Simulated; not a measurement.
# GaPNH (singlet): one geometry, many settings

Aim: run GaPNH (singlet) at one geometry under a spread of methods and options, and see what each costs and gives.

Computed with an electronic-structure code, Gaussian basis. Level: the settings change from run to run.

29 further runs of the same task are left out: 7 for a known fault of the program, 10 that didn't finish, 12 set aside as unsound or not needed.

## (1) The geometry

The geometry is a PBE0/def2-TZVP stationary point (not a proven minimum) of the parent state, kept for this charge and spin. No spin-orbit coupling is included. The filled d shell of Ga may be among the frozen orbitals whatever the setting's name suggests; the logs give the count.

4 atoms, charge 0, spin multiplicity 1.

Atoms are counted from 1 here; the program's logs count them from 0.

Bond lengths: Ga1–N2 1.821 Å, Ga1–H4 1.580 Å, N2–P3 1.530 Å. Angles: N2–Ga1–H4 120.1°, Ga1–N2–P3 169.0°.

As a file:

```tsv
atom	x (Å)	y (Å)	z (Å)
Ga1	0.00000	-0.37992	1.05351
N2	-0.00005	-0.19070	-0.75714
P3	0.00001	-0.32619	-2.28088
H4	0.00004	0.89681	1.98451
```

## (2) CCSD on RHF/def2-SVP

Contents of in.yaml:

```yaml
crystal:
  periodic: [false, false, false]
  atoms:
    - {symbol: Ga, position_ang: [0.000001, -0.379916, 1.053510]}
    - {symbol: N, position_ang: [-0.000047, -0.190704, -0.757137]}
    - {symbol: P, position_ang: [0.000010, -0.326191, -2.280879]}
    - {symbol: H, position_ang: [0.000037, 0.896811, 1.984506]}
basis:
  gaussian: {orbitals: def2-SVP}
magnetization: {spin_polarized: false}
correlation: {method: ccsd, electrons: outside_noble_gas}
accuracy: high
scf: {lower_state_search: off}
```

Command:

```console
> dft run in.yaml --threads 1 --pin off --events-out ev --progress --plain --max-ram 2393MiB
```

What it wrote:

```text
Functional definition: HF
  name "HF"
  cite "Fock, Z. Phys. 61, 126 (1930) doi:10.1007/BF01340294"
  parent pbe
  exchange = exact_x
  correlation = 0
these checks for a lower state are left out or cut short: stability, starts, cluster_reference, orbital_swaps, neighbouring_geometries, increment
1290 factors; integrals over basis functions are off by at most 5.0e-9 eV
mean field evaluation 1: about -63087.1323 eV, gradient 3.1e1 eV
mean field evaluation 2: about -63087.1959 eV, gradient 3.1e1 eV
mean field evaluation 4: about -63089.8861 eV, gradient 2.9e0 eV
mean field evaluation 8: about -63089.9677 eV, gradient 3.5e-1 eV
mean field evaluation 16: about -63089.9713 eV, gradient 2.2e-8 eV
mean field -63089.97132790 eV, -2318.5136823820 hartree, gradient 4.4e-8 eV, S^2 0.000000; 0 other end points of the search recorded, 0 dependent functions left out
20 core orbitals not correlated: weight in the atoms' cores, before any rotation towards them, 0.801 or more for the frozen orbitals, at most 0.206 for the correlated occupied ones
reference -63089.97132790 eV, -2318.5136823820 hartree; 7, 7 occupied and 42, 42 virtual orbitals, 1290 factors
second order -9.70305112 eV of doubles, -0.00000000 eV of singles
cycle   1  -9.48548310 eV  change    2.2e-1 eV  update   1.4e-1
cycle   2  -10.00492764 eV  change   -5.2e-1 eV  update   5.4e-2
cycle   3  -10.15245979 eV  change   -1.5e-1 eV  update   2.9e-2
cycle   4  -10.14607682 eV  change    6.4e-3 eV  update   1.0e-2
cycle   5  -10.15120692 eV  change   -5.1e-3 eV  update   5.9e-3
cycle   6  -10.15038572 eV  change    8.2e-4 eV  update   1.8e-3
cycle   7  -10.14907881 eV  change    1.3e-3 eV  update   1.2e-3
cycle   8  -10.14912908 eV  change   -5.0e-5 eV  update   4.6e-4
cycle   9  -10.14931939 eV  change   -1.9e-4 eV  update   2.8e-4
cycle  10  -10.14914871 eV  change    1.7e-4 eV  update   1.4e-4
cycle  11  -10.14922591 eV  change   -7.7e-5 eV  update   6.7e-5
cycle  12  -10.14919182 eV  change    3.4e-5 eV  update   2.3e-5
cycle  13  -10.14922877 eV  change   -3.7e-5 eV  update   9.5e-6
cycle  14  -10.14922522 eV  change    3.6e-6 eV  update   3.7e-6
cycle  15  -10.14922306 eV  change    2.2e-6 eV  update   1.1e-6
cycle  16  -10.14922254 eV  change    5.2e-7 eV  update   5.3e-7
cycle  17  -10.14922226 eV  change    2.8e-7 eV  update   2.5e-7
cycle  18  -10.14922239 eV  change   -1.3e-7 eV  update   1.8e-7
cycle  19  -10.14922248 eV  change   -9.2e-8 eV  update   1.7e-7
cycle  20  -10.14922231 eV  change    1.7e-7 eV  update   2.6e-7
cycle  21  -10.14922237 eV  change   -6.3e-8 eV  update   1.7e-7
cycle  22  -10.14922242 eV  change   -4.7e-8 eV  update   1.3e-7
cycle  23  -10.14922248 eV  change   -6.3e-8 eV  update   1.1e-7
cycle  24  -10.14922249 eV  change   -4.7e-9 eV  update   9.0e-8
cycle  25  -10.14922236 eV  change    1.2e-7 eV  update   6.2e-8
cycle  26  -10.14922238 eV  change   -1.8e-8 eV  update   3.9e-8
cycle  27  -10.14922241 eV  change   -3.3e-8 eV  update   2.3e-8
cycle  28  -10.14922241 eV  change    8.5e-9 eV  update   1.1e-8
cycle  29  -10.14922241 eV  change   1.8e-11 eV  update   4.8e-9
cycle  30  -10.14922240 eV  change    2.5e-9 eV  update   1.6e-9
cycle  31  -10.14922240 eV  change   4.6e-10 eV  update  6.0e-10
Total energy: -63100.12055031 eV, -2318.8866594259 hartree
Checks for a lower state left out: stability, starts, cluster_reference, orbital_swaps, neighbouring_geometries, increment
```

Wall time 2.6 s (1 thread of Arm Neoverse V2, shared host).

From the report: correlation -10.1492 eV; T1 0.028; largest double amplitude 0.24.

## (3) BCCD/6-31G

in.yaml, as its differences from that of step 2:

```diff
@@ -8,6 +8,6 @@
 basis:
-  gaussian: {orbitals: def2-SVP}
+  gaussian: {orbitals: 6-31G}
 magnetization: {spin_polarized: false}
-correlation: {method: ccsd, electrons: outside_noble_gas}
-accuracy: high
-scf: {lower_state_search: off}
+hamiltonian: {xc: {name: PBE0}}
+correlation: {method: bccd, electrons: all, diis_vectors: 2}
+scf: {omitted_lower_state_checks: [cluster_reference]}
```

Launched as before.

What it wrote:

```text
Functional definition: PBE0
  name "PBE0"
  cite "Adamo & Barone, J. Chem. Phys. 110, 6158 (1999) doi:10.1063/1.478522"
  cite "Perdew, Burke & Ernzerhof, Phys. Rev. Lett. 77, 3865 (1996) doi:10.1103/PhysRevLett.77.3865"
  parent pbe
  parameter a = 0.25
  parameter kappa = 0.804
  parameter beta = 0.06672455060314922
  exchange = (1 - a)*pbe_x(kappa = kappa, mu = beta*pi^2/3) + a*exact_x
  correlation = pbe_c(beta = beta)
these checks for a lower state are left out or cut short: cluster_reference
557 factors; integrals over basis functions are off by at most 6.1e-4 eV
mean field evaluation 1: about -63139.6175 eV, gradient 5.9e1 eV
mean field evaluation 2: about -63139.6444 eV, gradient 5.9e1 eV
mean field evaluation 4: about -63146.4174 eV, gradient 2.0e1 eV
mean field evaluation 8: about -63147.4676 eV, gradient 2.0e-1 eV
mean field evaluation 16: about -63147.4708 eV, gradient 6.2e-5 eV
mean field -63147.47078650 eV, -2320.6267485108 hartree, gradient 2.8e-6 eV, S^2 0.000000; 2 other end points of the search recorded, 0 dependent functions left out; unrestricted orbitals would lower it
reference -63089.39183804 eV, -2318.4923865224 hartree; 27, 27 occupied and 26, 26 virtual orbitals, 557 factors
second order -13.55609434 eV of doubles, -0.41216406 eV of singles
cycle   1  -11.96004147 eV  change     1.8e0 eV  update   1.3e-1
cycle   2  -12.56660971 eV  change   -6.1e-1 eV  update   5.9e-2
cycle   3  -12.71774600 eV  change   -1.5e-1 eV  update   2.5e-2
cycle   4  -12.69128296 eV  change    2.6e-2 eV  update   1.4e-2
cycle   5  -12.75315700 eV  change   -6.2e-2 eV  update   7.3e-3
cycle   6  -12.73712754 eV  change    1.6e-2 eV  update   3.2e-3
cycle   7  -12.74150511 eV  change   -4.4e-3 eV  update   2.1e-3
cycle   8  -12.74316103 eV  change   -1.7e-3 eV  update   1.1e-3
cycle   9  -12.74100666 eV  change    2.2e-3 eV  update   6.2e-4
cycle  10  -12.74178478 eV  change   -7.8e-4 eV  update   3.3e-4
cycle  11  -12.74152427 eV  change    2.6e-4 eV  update   1.7e-4
cycle  12  -12.74142280 eV  change    1.0e-4 eV  update   1.2e-4
cycle  13  -12.74152771 eV  change   -1.0e-4 eV  update   6.2e-5
cycle  14  -12.74149644 eV  change    3.1e-5 eV  update   4.1e-5
WARN: the results are in doubt because among natural orbitals full CI differs from the method by -0.163 eV
Total energy: -63102.13333448 eV, -2318.9606278800 hartree
In doubt: among natural orbitals full CI differs from the method by -0.163 eV
Checks for a lower state left out: cluster_reference
```

Wall time 6 s (1 thread of Arm Neoverse V2, shared host).

From the report: correlation -12.7415 eV; largest double amplitude 0.24. The program marks this result as in doubt; its last lines say why.

## (4) CISD/cc-pVDZ

Contents of in.yaml:

```yaml
crystal:
  periodic: [false, false, false]
  atoms:
    - {symbol: Ga, position_ang: [0.000001, -0.379916, 1.053510]}
    - {symbol: N, position_ang: [-0.000047, -0.190704, -0.757137]}
    - {symbol: P, position_ang: [0.000010, -0.326191, -2.280879]}
    - {symbol: H, position_ang: [0.000037, 0.896811, 1.984506]}
basis:
  gaussian: {orbitals: cc-pVDZ}
correlation: {active_space: {ras: {orbitals: [7, 0, 37], electrons: 14, max_holes: 2, max_particles: 2}, fixed_orbitals: true}}
accuracy: high
```

The command is unchanged.

What it wrote:

```text
Functional definition: HF
  name "HF"
  cite "Fock, Z. Phys. 61, 126 (1930) doi:10.1007/BF01340294"
  parent pbe
  exchange = exact_x
  correlation = 0
1332 factors; integrals over basis functions are off by at most 4.4e-9 eV
mean field evaluation 1: about -63097.4171 eV, gradient 3.0e1 eV
mean field evaluation 2: about -63097.4314 eV, gradient 3.0e1 eV
mean field evaluation 4: about -63099.9579 eV, gradient 2.7e0 eV
mean field evaluation 8: about -63100.0315 eV, gradient 3.3e-1 eV
mean field evaluation 16: about -63100.0347 eV, gradient 1.2e-8 eV
mean field evaluation 32: about -63099.8012 eV, gradient 3.2e0 eV
mean field -63100.03473797 eV, -2318.8835058808 hartree, gradient 8.3e-8 eV, S^2 0.000000; 7 other end points of the search recorded, 0 dependent functions left out
reference -63100.03473797 eV, -2318.8835058808 hartree; 27, 27 occupied and 37, 37 virtual orbitals, 1332 factors
state -63108.60153575 eV, -2319.1983298923 hartree
Total energy: -63108.60153575 eV, -2319.1983298923 hartree
```

Run time: 4.5 s. Hardware: 1 thread of Arm Neoverse V2, shared host.

From the report: 95,572 determinants.

## (5) CCSD on RHF/cc-pVDZ

in.yaml, as its differences from that of step 4:

```diff
@@ -9,3 +9,5 @@
   gaussian: {orbitals: cc-pVDZ}
-correlation: {active_space: {ras: {orbitals: [7, 0, 37], electrons: 14, max_holes: 2, max_particles: 2}, fixed_orbitals: true}}
+magnetization: {spin_polarized: false}
+hamiltonian: {pseudopotentials: {relativity: scalar}}
+correlation: {method: ccsd, electrons: valence}
 accuracy: high
```

The command is unchanged.

What it wrote:

```text
Functional definition: HF
  name "HF"
  cite "Fock, Z. Phys. 61, 126 (1930) doi:10.1007/BF01340294"
  parent pbe
  exchange = exact_x
  correlation = 0
1332 factors; integrals over basis functions are off by at most 4.4e-9 eV
mean field evaluation 1: about -63527.1572 eV, gradient 3.0e1 eV
mean field evaluation 2: about -63527.1716 eV, gradient 3.0e1 eV
mean field evaluation 4: about -63529.7175 eV, gradient 2.7e0 eV
mean field evaluation 8: about -63529.7920 eV, gradient 3.4e-1 eV
mean field evaluation 16: about -63529.7954 eV, gradient 1.2e-8 eV
mean field evaluation 32: about -63529.7153 eV, gradient 3.5e0 eV
mean field evaluation 64: about -63529.1611 eV, gradient 3.2e0 eV
mean field evaluation 96: about -63527.6225 eV, gradient 1.1e-3 eV
mean field evaluation 128: about -63527.6225 eV, gradient 5.7e-4 eV
mean field -63529.79537976 eV, -2334.6769181643 hartree, gradient 8.7e-8 eV, S^2 0.000000; 8 other end points of the search recorded, 0 dependent functions left out; unrestricted orbitals would lower it
mean field evaluation 160: about -63528.7655 eV, gradient 5.7e0 eV
mean field evaluation 192: about -63529.7920 eV, gradient 2.4e-1 eV
mean field evaluation 224: about -63531.0768 eV, gradient 1.8e-2 eV
mean field evaluation 256: about -63530.9600 eV, gradient 2.5e-2 eV
mean field evaluation 288: about -63531.0731 eV, gradient 8.6e-2 eV
mean field evaluation 320: about -63530.9597 eV, gradient 1.1e-1 eV
mean field evaluation 352: about -63529.6465 eV, gradient 1.0e0 eV
determinant -63529.79537976 eV, -2334.6769181643 hartree, with singles and doubles -63540.54726937 eV, -2335.0720428193 hartree
determinant -63527.62246181 eV, -2334.5970649023 hartree, with singles and doubles -63538.33781597 eV, -2334.9908469045 hartree
unrestricted determinant -63531.07695105 eV, -2334.7240150405 hartree, S^2 1.1523
15 core orbitals not correlated: weight in the atoms' cores, before any rotation towards them, 1.000 or more for the frozen orbitals, at most 0.000 for the correlated occupied ones
reference -63529.79537976 eV, -2334.6769181643 hartree; 12, 12 occupied and 37, 37 virtual orbitals, 1332 factors
second order -10.33159987 eV of doubles, -0.00000000 eV of singles
cycle   1  -10.75092645 eV  change    9.6e-4 eV  update   1.9e-3
cycle   2  -10.75035243 eV  change    5.7e-4 eV  update   1.4e-3
cycle   3  -10.74918762 eV  change    1.2e-3 eV  update   8.5e-4
cycle   4  -10.74962658 eV  change   -4.4e-4 eV  update   3.9e-4
cycle   5  -10.75036833 eV  change   -7.4e-4 eV  update   1.9e-4
cycle   6  -10.75031709 eV  change    5.1e-5 eV  update   9.6e-5
cycle   7  -10.75032458 eV  change   -7.5e-6 eV  update   5.1e-5
cycle   8  -10.75026948 eV  change    5.5e-5 eV  update   1.6e-5
cycle   9  -10.75025947 eV  change    1.0e-5 eV  update   4.1e-6
cycle  10  -10.75026455 eV  change   -5.1e-6 eV  update   1.5e-6
cycle  11  -10.75026380 eV  change    7.6e-7 eV  update   5.5e-7
cycle  12  -10.75026369 eV  change    1.1e-7 eV  update   2.6e-7
cycle  13  -10.75026364 eV  change    5.4e-8 eV  update   1.8e-7
cycle  14  -10.75026367 eV  change   -3.2e-8 eV  update   1.3e-7
cycle  15  -10.75026365 eV  change    1.9e-8 eV  update   1.1e-7
cycle  16  -10.75026368 eV  change   -3.0e-8 eV  update   1.1e-7
cycle  17  -10.75026314 eV  change    5.5e-7 eV  update   2.7e-7
cycle  18  -10.75026319 eV  change   -5.2e-8 eV  update   1.3e-7
cycle  19  -10.75026308 eV  change    1.1e-7 eV  update   8.8e-8
cycle  20  -10.75026305 eV  change    2.3e-8 eV  update   6.1e-8
cycle  21  -10.75026302 eV  change    3.0e-8 eV  update   3.6e-8
cycle  22  -10.75026301 eV  change    1.3e-8 eV  update   2.3e-8
cycle  23  -10.75026302 eV  change   -6.8e-9 eV  update   1.6e-8
cycle  24  -10.75026303 eV  change   -9.6e-9 eV  update   8.4e-9
cycle  25  -10.75026303 eV  change   -1.2e-9 eV  update   4.2e-9
cycle  26  -10.75026303 eV  change  -9.1e-10 eV  update   1.6e-9
WARN: the results are in doubt because among natural orbitals full CI differs from the method by -0.136 eV
Total energy: -63540.54564279 eV, -2335.0719830438 hartree
Relativity: scalar
In doubt: among natural orbitals full CI differs from the method by -0.136 eV
```

Wall time 21 s (1 thread of Arm Neoverse V2, shared host).

From the report: correlation -10.7503 eV; T1 0.022; largest double amplitude 0.22. Mind the lines of doubt at the end of the log.

(Part 1 of 2 ends here.)
